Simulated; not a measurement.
# F₃H₃SiSn: one molecule under many settings, part 2 of 2

Gaussian basis; the settings change from run to run. The steps go on from the part before.

### 7 B3LYP5/STO-3G

Options: charge -1, multiplicity 2, coordinates scaled by 0.96.

The input, in.yaml:

```yaml
crystal:
  periodic: [false, false, false]
  atoms:
    - {symbol: F, position_ang: [0.158708, -2.106051, 1.332806]}
    - {symbol: Sn, position_ang: [0.762767, -0.743837, 0.276482]}
    - {symbol: F, position_ang: [2.176982, -0.073145, 1.218413]}
    - {symbol: F, position_ang: [1.557638, -1.612455, -1.120104]}
    - {symbol: Si, position_ang: [-0.934232, 0.915960, -0.361885]}
    - {symbol: H, position_ang: [-1.419894, 1.480436, 0.847594]}
    - {symbol: H, position_ang: [-0.270880, 1.872984, -1.175220]}
    - {symbol: H, position_ang: [-1.942670, 0.211291, -1.071654]}
basis:
  gaussian: {orbitals: STO-3G}
total_charge: -1
magnetization: {spin_polarized: true, initial_magnetization: 1}
hamiltonian: {xc: {name: B3LYP5}}
output: {forces: true}
```

Run with:

```console
$ dft run in.yaml --threads 4 --pin off --events-out ev --progress --plain --max-ram 10444MiB
```

What it wrote (excerpt; [...] marks lines left out):

```text
Functional definition: B3LYP5
  name "B3LYP5"
  cite "Stephens, Devlin, Chabalowski & Frisch, J. Phys. Chem. 98, 11623 (1994) doi:10.1021/j100096a001"
  cite "Becke, Phys. Rev. A 38, 3098 (1988) doi:10.1103/PhysRevA.38.3098"
  cite "Lee, Yang & Parr, Phys. Rev. B 37, 785 (1988) doi:10.1103/PhysRevB.37.785"
  cite "Vosko, Wilk & Nusair, Can. J. Phys. 58, 1200 (1980) doi:10.1139/p80-159"
[...]
727 factors; integrals over basis functions are off by at most 3.4e-5 eV
[...]
mean field -178174.17943195 eV, -6547.7803233277 hartree, gradient 4.0e-5 eV, S^2 0.752943; 0 other end points of the search recorded, 0 dependent functions left out
[...]
reference -178174.17959488 eV, -6547.7803293153 hartree; 48, 47 occupied and 6, 7 virtual orbitals, 727 factors
Total energy: -178174.17959488 eV, -6547.7803293153 hartree
Atom 0 at     0.158708    -2.106051     1.332806 Å, force    -1.002033    -3.241180     2.407301 eV/Å
Atom 1 at     0.762767    -0.743837     0.276482 Å, force    -0.736421     0.670323    -0.268184 eV/Å
Atom 2 at     2.176982    -0.073145     1.218413 Å, force     3.344096     1.155030     2.133438 eV/Å
Atom 3 at     1.557638    -1.612455    -1.120104 Å, force     2.026657    -2.158395    -2.902483 eV/Å
Atom 4 at    -0.934232     0.915960    -0.361885 Å, force    -0.970637     0.963670    -0.367022 eV/Å
Atom 5 at    -1.419894     1.480436     0.847594 Å, force    -0.956148     0.966389     0.096996 eV/Å
Atom 6 at    -0.270880     1.872984    -1.175220 Å, force    -0.580425     1.096632    -0.567752 eV/Å
Atom 7 at    -1.942670     0.211291    -1.071654 Å, force    -1.125088     0.547531    -0.532296 eV/Å
Dipole moment:     0.043699    -0.040380     0.016017 e Å
```

Wall time 1.2 s (4 threads of Intel Xeon Platinum 8375C at 2.90GHz, shared host); peak memory 0.42 GiB.

Largest force 4.160 eV/Å, ⟨S²⟩ 0.753.

### 8 CAM-B3LYP/def2-mTZVP

Options: high accuracy.

The input, in.yaml:

```yaml
crystal:
  periodic: [false, false, false]
  atoms:
    - {symbol: F, position_ang: [0.165321, -2.193803, 1.388339]}
    - {symbol: Sn, position_ang: [0.794549, -0.774830, 0.288002]}
    - {symbol: F, position_ang: [2.267690, -0.076192, 1.269180]}
    - {symbol: F, position_ang: [1.622539, -1.679641, -1.166775]}
    - {symbol: Si, position_ang: [-0.973159, 0.954125, -0.376964]}
    - {symbol: H, position_ang: [-1.479056, 1.542121, 0.882911]}
    - {symbol: H, position_ang: [-0.282167, 1.951025, -1.224188]}
    - {symbol: H, position_ang: [-2.023615, 0.220095, -1.116306]}
basis:
  gaussian: {orbitals: def2-mTZVP}
hamiltonian: {xc: {name: CAM-B3LYP}}
accuracy: high
```

The command is unchanged.

What it wrote (excerpt; [...] marks lines left out):

```text
Functional definition: CAM-B3LYP
  name "CAM-B3LYP"
  cite "Yanai, Tew & Handy, Chem. Phys. Lett. 393, 51 (2004) doi:10.1016/j.cplett.2004.06.011"
  cite "Iikura, Tsuneda, Yanai & Hirao, J. Chem. Phys. 115, 3540 (2001) doi:10.1063/1.1383587"
  cite "Becke, Phys. Rev. A 38, 3098 (1988) doi:10.1103/PhysRevA.38.3098"
  cite "Lee, Yang & Parr, Phys. Rev. B 37, 785 (1988) doi:10.1103/PhysRevB.37.785"
  cite "Vosko, Wilk & Nusair, Can. J. Phys. 58, 1200 (1980) doi:10.1139/p80-159"
[...]
  # Exact exchange under (alpha + beta erf(omega r))/r, Becke's under what is left of 1/r.
[...]
2490 factors; integrals over basis functions are off by at most 1.7e-8 eV
541 factors; integrals over basis functions are off by at most 2.2e-9 eV
[...]
mean field -21912.58449266 eV, -805.2726272221 hartree, gradient 4.0e-8 eV, S^2 0.000000; 0 other end points of the search recorded, 0 dependent functions left out
reference -21912.58451716 eV, -805.2726281225 hartree; 33, 33 occupied and 91, 91 virtual orbitals, 2490 factors
Total energy: -21912.58451716 eV, -805.2726281225 hartree
```

Wall time 3.8 s (4 threads of Intel Xeon Platinum 8375C at 2.90GHz, shared host); peak memory 0.69 GiB.

### 9 SPW92/def2-mTZVPP

Options: unrestricted orbitals, atoms shaken by 0.15 Å.

The input, in.yaml:

```yaml
crystal:
  periodic: [false, false, false]
  atoms:
    - {symbol: F, position_ang: [0.549358, -2.207481, 1.569161]}
    - {symbol: Sn, position_ang: [0.812892, -0.700887, 0.127216]}
    - {symbol: F, position_ang: [2.400960, -0.214186, 1.360936]}
    - {symbol: F, position_ang: [1.374072, -1.571940, -1.230271]}
    - {symbol: Si, position_ang: [-0.986575, 0.817535, -0.280568]}
    - {symbol: H, position_ang: [-1.466125, 1.448862, 1.136179]}
    - {symbol: H, position_ang: [-0.034611, 1.886503, -1.208782]}
    - {symbol: H, position_ang: [-1.766277, 0.328688, -1.213774]}
basis:
  gaussian: {orbitals: def2-mTZVPP}
magnetization: {spin_polarized: true, initial_magnetization: 0}
hamiltonian: {xc: {name: SPW92}}
```

Same command.

What it wrote:

```text
Functional definition: SPW92
  name "SPW92"
  cite "Dirac, Proc. Camb. Phil. Soc. 26, 376 (1930) doi:10.1017/S0305004100016108"
  cite "Slater, Phys. Rev. 81, 385 (1951) doi:10.1103/PhysRev.81.385"
  cite "Perdew & Wang, Phys. Rev. B 45, 13244 (1992) doi:10.1103/PhysRevB.45.13244"
  exchange = slater_x
  correlation = pw_c
1251 factors; their error is unknown
mean field evaluation 1: about -21811.7777 eV, gradient 5.0e1 eV
mean field evaluation 2: about -21561.4998 eV, gradient 2.3e2 eV
mean field evaluation 4: about -21817.7447 eV, gradient 2.4e1 eV
mean field evaluation 8: about -21819.3170 eV, gradient 5.2e-1 eV
mean field evaluation 16: about -21819.3030 eV, gradient 5.4e-5 eV
mean field -21819.30299556 eV, -801.8445954319 hartree, gradient 1.1e-5 eV, S^2 0.000000; 0 other end points of the search recorded, 0 dependent functions left out
reference -21819.30304901 eV, -801.8445973963 hartree; 33, 33 occupied and 117, 117 virtual orbitals, 1251 factors
Total energy: -21819.30304901 eV, -801.8445973963 hartree
```

It took 0.85 s on 4 threads of Intel Xeon Platinum 8375C at 2.90GHz, shared host; peak memory 0.42 GiB.

⟨S²⟩ 0.000.

### 10 revPBE0/def2-mTZVP

This run has multiplicity 3, a point charge of 2.00 e beside it, D4 dispersion, the search for lower states set to off.

The input, in.yaml:

```yaml
crystal:
  periodic: [false, false, false]
  atoms:
    - {symbol: F, position_ang: [0.165321, -2.193803, 1.388339]}
    - {symbol: Sn, position_ang: [0.794549, -0.774830, 0.288002]}
    - {symbol: F, position_ang: [2.267690, -0.076192, 1.269180]}
    - {symbol: F, position_ang: [1.622539, -1.679641, -1.166775]}
    - {symbol: Si, position_ang: [-0.973159, 0.954125, -0.376964]}
    - {symbol: H, position_ang: [-1.479056, 1.542121, 0.882911]}
    - {symbol: H, position_ang: [-0.282167, 1.951025, -1.224188]}
    - {symbol: H, position_ang: [-2.023615, 0.220095, -1.116306]}
basis:
  gaussian: {orbitals: def2-mTZVP, point_charges: [{charge: 2.00, position_ang: [5.323, -0.074, -0.310]}]}
magnetization: {spin_polarized: true, initial_magnetization: 2}
hamiltonian: {xc: {name: revPBE0}, dispersion: d4}
scf: {lower_state_search: off}
output: {forces: true}
```

Same command.

What it wrote (excerpt; [...] marks lines left out):

```text
Functional definition: revPBE0
  name "revPBE0"
  cite "Zhang & Yang, Phys. Rev. Lett. 80, 890 (1998) doi:10.1103/PhysRevLett.80.890"
  cite "Adamo & Barone, J. Chem. Phys. 110, 6158 (1999) doi:10.1063/1.478522"
  cite "Perdew, Burke & Ernzerhof, Phys. Rev. Lett. 77, 3865 (1996) doi:10.1103/PhysRevLett.77.3865"
[...]
1160 factors; integrals over basis functions are off by at most 6.0e-4 eV
[...]
mean field -21906.01652644 eV, -805.0312589154 hartree, gradient 6.8e-6 eV, S^2 2.006347; 0 other end points of the search recorded, 0 dependent functions left out
[...]
reference -21906.01658992 eV, -805.0312612483 hartree; 34, 32 occupied and 90, 92 virtual orbitals, 1160 factors
Total energy: -21906.40606149 eV, -805.0455740645 hartree
Atom 0 at     0.165321    -2.193803     1.388339 Å, force    -0.867129    -0.394145     0.483336 eV/Å
Atom 1 at     0.794549    -0.774830     0.288002 Å, force     1.090283    -1.874984     0.465671 eV/Å
Atom 2 at     2.267690    -0.076192     1.269180 Å, force     2.952167     1.377137     1.445475 eV/Å
Atom 3 at     1.622539    -1.679641    -1.166775 Å, force     0.915908    -0.944135    -1.982550 eV/Å
Atom 4 at    -0.973159     0.954125    -0.376964 Å, force    -3.782701     2.510561    -0.935441 eV/Å
Atom 5 at    -1.479056     1.542121     0.882911 Å, force     0.169266    -0.030634     0.344966 eV/Å
Atom 6 at    -0.282167     1.951025    -1.224188 Å, force     0.551627    -0.167197    -0.013225 eV/Å
Atom 7 at    -2.023615     0.220095    -1.116306 Å, force    -0.051780    -0.263358    -0.151583 eV/Å
Dipole moment:    -1.891342     0.825571    -0.264187 e Å
Checks for a lower state left out: stability, starts, cluster_reference, orbital_swaps, neighbouring_geometries, increment
```

Run time: 2.1 s. Hardware: 4 threads of Intel Xeon Platinum 8375C at 2.90GHz, shared host; peak memory 0.42 GiB.

Largest force 4.635 eV/Å, dipole 9.99 D, ⟨S²⟩ 2.006.

### 11 The runs in one table

| level | charge | multiplicity | geometry | functions | energy (eV) | time |
| --- | --- | --- | --- | --- | --- | --- |
| wPBEh/def2-mTZVPP | 0 | 1 | relaxed | 150 | -21905.097 | 4.6 s |
| PBEsol/def2-TZVPD | 1 | 2 | scaled | 246 | -21845.635 | 3 s |
| wPBEh/def2-mTZVPP | 0 | 1 | relaxed | 150 | -21905.096 | 2 s |
| r2SCANh/def2-mTZVP | 0 | 1 | relaxed | 124 | -21911.931 | 3.7 s |
| PBEsol/STO-3G | 0 | 1 | relaxed | 54 | -178053.570 | 0.75 s |
| B3LYP5/STO-3G | -1 | 2 | scaled | 54 | -178174.180 | 1.2 s |
| CAM-B3LYP/def2-mTZVP | 0 | 1 | relaxed | 124 | -21912.585 | 3.8 s |
| SPW92/def2-mTZVPP | 0 | 1 | shaken | 150 | -21819.303 | 0.85 s |
| revPBE0/def2-mTZVP | 0 | 3 | relaxed, point charge | 124 | -21906.406 | 2.1 s |

### 12 Outcome

The summary covers parts 1 to 2.

| quantity | value |
| --- | --- |
| runs | 9 |
| quickest | PBEsol/STO-3G, 0.75 s |
| slowest | wPBEh/def2-mTZVPP, 4.6 s |
| spread of total energies, same state and geometry | 156148.5 eV |
| dipole, same state and geometry | 1.61 to 5.65 D |

wPBEh/def2-mTZVPP took 6 times as long as PBEsol/STO-3G. The jobs differ in tasks and options as well as level. The totals spread over 156148 eV; they can't be compared across methods or bases. At the PBE0-D4/def2-TZVP geometry and in the same state, the sound runs without point charges leave forces up to 1.22 eV/Å (PBEsol/STO-3G).
